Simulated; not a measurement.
# C2H7AlSi: single points with varied inputs

How do the results and run time of C2H7AlSi respond when the settings are drawn wide?

Program: an electronic-structure code, Gaussian basis. Level of theory: the settings change from run to run. These are calculated values, not measurements.

### Step 1. The geometry

An earlier PBE0-D4 in a triple-zeta def2 set relaxation fixed the geometry.

11 atoms, charge 0, spin multiplicity 1.

Atoms are counted from 1 here; the program's logs count them from 0.

Bond lengths: Si1–C2 1.799 Å, Si1–Al4 2.551 Å, Si1–H5 1.482 Å, Si1–H6 1.492 Å, Si1–H7 1.613 Å, C2–C3 1.542 Å, C2–Al4 1.979 Å, C2–H8 1.084 Å, C3–Al4 1.931 Å, C3–H9 1.089 Å, C3–H10 1.090 Å, Al4–H7 1.857 Å, Al4–H11 1.570 Å. Angles: C2–Si1–Al4 50.6°, C2–Si1–H5 117.0°, C2–Si1–H6 124.4°, C2–Si1–H7 95.9°, Al4–Si1–H5 115.0°, Al4–Si1–H6 128.3°, Al4–Si1–H7 46.5°, H5–Si1–H6 110.0°, H5–Si1–H7 107.4°, H6–Si1–H7 96.9°, Si1–C2–C3 112.9°, Si1–C2–Al4 84.8°, Si1–C2–H8 122.5°, C3–C2–Al4 65.1°, C3–C2–H8 121.3°, Al4–C2–H8 133.8°, C2–C3–Al4 68.4°, C2–C3–H9 118.4° and more.

### Step 2. B3LYP5/def2-TZVPP

Options: finite nuclei.

Input file in.yaml:

```yaml
crystal:
  periodic: [false, false, false]
  atoms:
    - {symbol: Si, position_ang: [-0.522760, 1.055862, -0.813276]}
    - {symbol: C, position_ang: [-0.734769, -0.141622, 0.512078]}
    - {symbol: C, position_ang: [0.552116, -0.365052, 1.331362]}
    - {symbol: Al, position_ang: [0.681042, -1.159174, -0.423963]}
    - {symbol: H, position_ang: [-1.528631, 1.040408, -1.902033]}
    - {symbol: H, position_ang: [0.001632, 2.439631, -0.622204]}
    - {symbol: H, position_ang: [0.834734, 0.412524, -1.400747]}
    - {symbol: H, position_ang: [-1.708319, -0.403940, 0.909995]}
    - {symbol: H, position_ang: [1.098878, 0.507250, 1.685249]}
    - {symbol: H, position_ang: [0.419530, -1.084455, 2.139490]}
    - {symbol: H, position_ang: [0.971948, -2.358333, -1.395453]}
basis:
  gaussian: {orbitals: def2-TZVPP, nuclear_model: gaussian}
hamiltonian: {xc: {name: B3LYP5}}
output: {forces: true}
```

Command:

```console
$ dft run in.yaml --threads 2 --pin off --events-out ev --progress --plain --max-ram 4352MiB
```

The program printed (excerpt; [...] marks lines left out):

```text
Functional definition: B3LYP5
  name "B3LYP5"
  cite "Stephens, Devlin, Chabalowski & Frisch, J. Phys. Chem. 98, 11623 (1994) doi:10.1021/j100096a001"
  cite "Becke, Phys. Rev. A 38, 3098 (1988) doi:10.1103/PhysRevA.38.3098"
  cite "Lee, Yang & Parr, Phys. Rev. B 37, 785 (1988) doi:10.1103/PhysRevB.37.785"
  cite "Vosko, Wilk & Nusair, Can. J. Phys. 58, 1200 (1980) doi:10.1139/p80-159"
[...]
1357 factors; their error is unknown
[...]
mean field -16658.88919625 eV, -612.2028861615 hartree, gradient 3.1e-5 eV, S^2 0.000000; 0 other end points of the search recorded, 0 dependent functions left out
[...]
reference -16658.88949064 eV, -612.2028969800 hartree; 23, 23 occupied and 221, 221 virtual orbitals, 1357 factors
Total energy: -16658.88949064 eV, -612.2028969800 hartree
Atom 0 at    -0.522760     1.055862    -0.813276 Å, force    -0.063480     0.222846    -0.154810 eV/Å
Atom 1 at    -0.734769    -0.141622     0.512078 Å, force    -0.206414     0.023659    -0.094991 eV/Å
Atom 2 at     0.552116    -0.365052     1.331362 Å, force     0.161067    -0.070416     0.237637 eV/Å
Atom 3 at     0.681042    -1.159174    -0.423963 Å, force     0.140813    -0.203858    -0.111606 eV/Å
Atom 4 at    -1.528631     1.040408    -1.902033 Å, force     0.054501     0.011671     0.062970 eV/Å
Atom 5 at     0.001632     2.439631    -0.622204 Å, force    -0.039025    -0.060900    -0.013072 eV/Å
Atom 6 at     0.834734     0.412524    -1.400747 Å, force    -0.081134    -0.007356     0.031871 eV/Å
Atom 7 at    -1.708319    -0.403940     0.909995 Å, force     0.054884     0.017233    -0.011140 eV/Å
Atom 8 at     1.098878     0.507250     1.685249 Å, force    -0.019475    -0.049176     0.007516 eV/Å
Atom 9 at     0.419530    -1.084455     2.139490 Å, force     0.017982     0.055608    -0.018408 eV/Å
Atom 10 at     0.971948    -2.358333    -1.395453 Å, force    -0.019719     0.060688     0.064033 eV/Å
Dipole moment:    -0.035106     0.039800    -0.087988 e Å
```

Wall time 9 s (2 threads of Arm Neoverse V1, shared host); peak memory 0.68 GiB.

Largest force 0.296 eV/Å, dipole 0.49 D.

### Step 3. B97/def2-SVP

This run has finite nuclei, the search for lower states set to light.

Edit in.yaml of step 2 so:

```diff
@@ -15,4 +15,5 @@
 basis:
-  gaussian: {orbitals: def2-TZVPP, nuclear_model: gaussian}
-hamiltonian: {xc: {name: B3LYP5}}
+  gaussian: {orbitals: def2-SVP, nuclear_model: gaussian}
+hamiltonian: {xc: {name: B97}}
+scf: {lower_state_search: light}
 output: {forces: true}
```

Same command.

The program printed (excerpt; [...] marks lines left out):

```text
Functional definition: B97
  name "B97"
  cite "Becke, J. Chem. Phys. 107, 8554 (1997) doi:10.1063/1.475007"
[...]
      + integral(e_c_pw_opposite_spin*poly(b97_u_opposite, cos0, cos1, cos2))
978 factors; integrals over basis functions are off by at most 1.3e-3 eV
[...]
mean field -16652.15064094 eV, -611.9552488216 hartree, gradient 4.0e-5 eV, S^2 0.000000; 0 other end points of the search recorded, 0 dependent functions left out
[...]
reference -16652.15066736 eV, -611.9552497923 hartree; 23, 23 occupied and 76, 76 virtual orbitals, 978 factors
Total energy: -16652.15066736 eV, -611.9552497923 hartree
Atom 0 at    -0.522760     1.055862    -0.813276 Å, force    -0.047233     0.335272    -0.262009 eV/Å
Atom 1 at    -0.734769    -0.141622     0.512078 Å, force    -0.018134    -0.035025     0.080230 eV/Å
Atom 2 at     0.552116    -0.365052     1.331362 Å, force     0.024446    -0.031768    -0.047307 eV/Å
Atom 3 at     0.681042    -1.159174    -0.423963 Å, force     0.259415    -0.349308    -0.241778 eV/Å
Atom 4 at    -1.528631     1.040408    -1.902033 Å, force    -0.093499     0.007731    -0.100200 eV/Å
Atom 5 at     0.001632     2.439631    -0.622204 Å, force     0.034469     0.135422     0.018149 eV/Å
Atom 6 at     0.834734     0.412524    -1.400747 Å, force     0.047672    -0.007728    -0.041795 eV/Å
Atom 7 at    -1.708319    -0.403940     0.909995 Å, force    -0.404602    -0.102616     0.162916 eV/Å
Atom 8 at     1.098878     0.507250     1.685249 Å, force     0.237499     0.336397     0.165428 eV/Å
Atom 9 at     0.419530    -1.084455     2.139490 Å, force    -0.037292    -0.251088     0.308653 eV/Å
Atom 10 at     0.971948    -2.358333    -1.395453 Å, force    -0.002743    -0.037288    -0.042288 eV/Å
Dipole moment:    -0.053849     0.053396    -0.081785 e Å
```

It took 6 s on 2 threads of Arm Neoverse V1, shared host; peak memory 0.43 GiB.

Largest force 0.498 eV/Å, dipole 0.54 D.

### Step 4. PBE/cc-pVTZ

Options: a grid of angular degree 47.

Edit in.yaml of step 3 so:

```diff
@@ -15,5 +15,4 @@
 basis:
-  gaussian: {orbitals: def2-SVP, nuclear_model: gaussian}
-hamiltonian: {xc: {name: B97}}
-scf: {lower_state_search: light}
+  gaussian: {orbitals: cc-pVTZ, final_grid: {core_spheres: 20, valence_spheres: 16, degree: 47}}
+hamiltonian: {xc: {name: PBE}}
 output: {forces: true}
```

The command is unchanged.

The program printed (excerpt; [...] marks lines left out):

```text
Functional definition: PBE
  name "PBE"
  cite "Perdew, Burke & Ernzerhof, Phys. Rev. Lett. 77, 3865 (1996) doi:10.1103/PhysRevLett.77.3865"
  parent pbe
[...]
1296 factors; their error is unknown
[...]
mean field -16651.22809342 eV, -611.9213458255 hartree, gradient 2.2e-5 eV, S^2 0.000000; 0 other end points of the search recorded, 0 dependent functions left out
[...]
reference -16651.22814265 eV, -611.9213476345 hartree; 23, 23 occupied and 203, 203 virtual orbitals, 1296 factors
Total energy: -16651.22814265 eV, -611.9213476345 hartree
Atom 0 at    -0.522760     1.055862    -0.813276 Å, force    -0.099756     0.192203    -0.173576 eV/Å
Atom 1 at    -0.734769    -0.141622     0.512078 Å, force    -0.113998    -0.109025     0.263209 eV/Å
Atom 2 at     0.552116    -0.365052     1.331362 Å, force    -0.043503     0.075280     0.150222 eV/Å
Atom 3 at     0.681042    -1.159174    -0.423963 Å, force     0.228066    -0.205581    -0.232598 eV/Å
Atom 4 at    -1.528631     1.040408    -1.902033 Å, force    -0.154284     0.006378    -0.156493 eV/Å
Atom 5 at     0.001632     2.439631    -0.622204 Å, force     0.098704     0.213679     0.022040 eV/Å
Atom 6 at     0.834734     0.412524    -1.400747 Å, force     0.148764    -0.012967    -0.066363 eV/Å
Atom 7 at    -1.708319    -0.403940     0.909995 Å, force    -0.193756    -0.058785     0.071738 eV/Å
Atom 8 at     1.098878     0.507250     1.685249 Å, force     0.140615     0.158702     0.060431 eV/Å
Atom 9 at     0.419530    -1.084455     2.139490 Å, force    -0.014001    -0.141456     0.164999 eV/Å
Atom 10 at     0.971948    -2.358333    -1.395453 Å, force     0.003149    -0.118428    -0.103609 eV/Å
Dipole moment:    -0.053293     0.042920    -0.045809 e Å
```

Wall time 8 s (2 threads of Arm Neoverse V1, shared host); peak memory 0.43 GiB.

Largest force 0.385 eV/Å, dipole 0.40 D.

### Step 5. r2SCAN50/cc-pVTZ

This run has charge +1, multiplicity 2, atoms shaken by 0.15 Å, D4 dispersion, relativity set to scalar, the search for lower states set to light.

Input file in.yaml:

```yaml
crystal:
  periodic: [false, false, false]
  atoms:
    - {symbol: Si, position_ang: [-0.692321, 0.890362, -0.907379]}
    - {symbol: C, position_ang: [-0.768315, 0.051580, 0.485909]}
    - {symbol: C, position_ang: [0.573977, -0.453202, 1.298982]}
    - {symbol: Al, position_ang: [0.578556, -1.276757, -0.637191]}
    - {symbol: H, position_ang: [-1.820649, 1.055982, -1.896587]}
    - {symbol: H, position_ang: [0.053744, 2.042451, -0.722948]}
    - {symbol: H, position_ang: [0.793646, 0.434387, -1.531255]}
    - {symbol: H, position_ang: [-1.788958, -0.556099, 1.009848]}
    - {symbol: H, position_ang: [1.138929, 0.545661, 1.808528]}
    - {symbol: H, position_ang: [0.343184, -1.048658, 2.234016]}
    - {symbol: H, position_ang: [1.250270, -2.144807, -1.085232]}
basis:
  gaussian: {orbitals: cc-pVTZ}
total_charge: 1
magnetization: {spin_polarized: true, initial_magnetization: 1}
hamiltonian: {xc: {name: r2SCAN50}, dispersion: d4, pseudopotentials: {relativity: scalar}}
scf: {lower_state_search: light}
output: {forces: true}
```

Same command.

The program printed (excerpt; [...] marks lines left out):

```text
Functional definition: r2SCAN50
  name "r2SCAN50"
  cite "Bursch, Neugebauer, Ehlert & Grimme, J. Chem. Phys. 156, 134105 (2022) doi:10.1063/5.0086040"
  cite "Furness, Kaplan, Ning, Perdew & Sun, J. Phys. Chem. Lett. 11, 8208 (2020) doi:10.1021/acs.jpclett.0c02405"
  cite "Furness, Kaplan, Ning, Perdew & Sun, J. Phys. Chem. Lett. 11, 9248 (2020) doi:10.1021/acs.jpclett.0c03077"
  parent r2scan
[...]
1412 factors; their error is unknown
[...]
mean field -16672.64176189 eV, -612.7082836269 hartree, gradient 5.2e-5 eV, S^2 0.766851; 2 other end points of the search recorded, 0 dependent functions left out
[...]
reference -16672.64177273 eV, -612.7082840253 hartree; 23, 22 occupied and 203, 204 virtual orbitals, 1412 factors
Total energy: -16672.70832339 eV, -612.7107297169 hartree
Relativity: scalar
Atom 0 at    -0.692321     0.890362    -0.907379 Å, force    -0.224155     3.712084    -6.143510 eV/Å
Atom 1 at    -0.768315     0.051580     0.485909 Å, force    -1.256587    -8.430054     9.447311 eV/Å
Atom 2 at     0.573977    -0.453202     1.298982 Å, force    -2.178228     3.869828     1.079934 eV/Å
Atom 3 at     0.578556    -1.276757    -0.637191 Å, force    -5.444336    10.050064     6.252101 eV/Å
Atom 4 at    -1.820649     1.055982    -1.896587 Å, force     0.684686    -0.510061     0.469868 eV/Å
Atom 5 at     0.053744     2.042451    -0.722948 Å, force     0.685004     2.170608     0.232724 eV/Å
Atom 6 at     0.793646     0.434387    -1.531255 Å, force    -0.992178    -1.234877     0.072694 eV/Å
Atom 7 at    -1.788958    -0.556099     1.009848 Å, force     3.221378     2.112017    -2.151382 eV/Å
Atom 8 at     1.138929     0.545661     1.808528 Å, force    -0.805386    -2.965399    -2.422443 eV/Å
Atom 9 at     0.343184    -1.048658     2.234016 Å, force    -0.090732     0.419769    -1.783568 eV/Å
Atom 10 at     1.250270    -2.144807    -1.085232 Å, force     6.400533    -9.193978    -5.053728 eV/Å
Dipole moment:    -0.182133    -0.307959    -0.150605 e Å
```

Run time: 30 s. Hardware: 2 threads of Arm Neoverse V1, shared host; peak memory 0.81 GiB.

Largest force 13.028 eV/Å, ⟨S²⟩ 0.767.

(Part 1 of 2 ends here.)
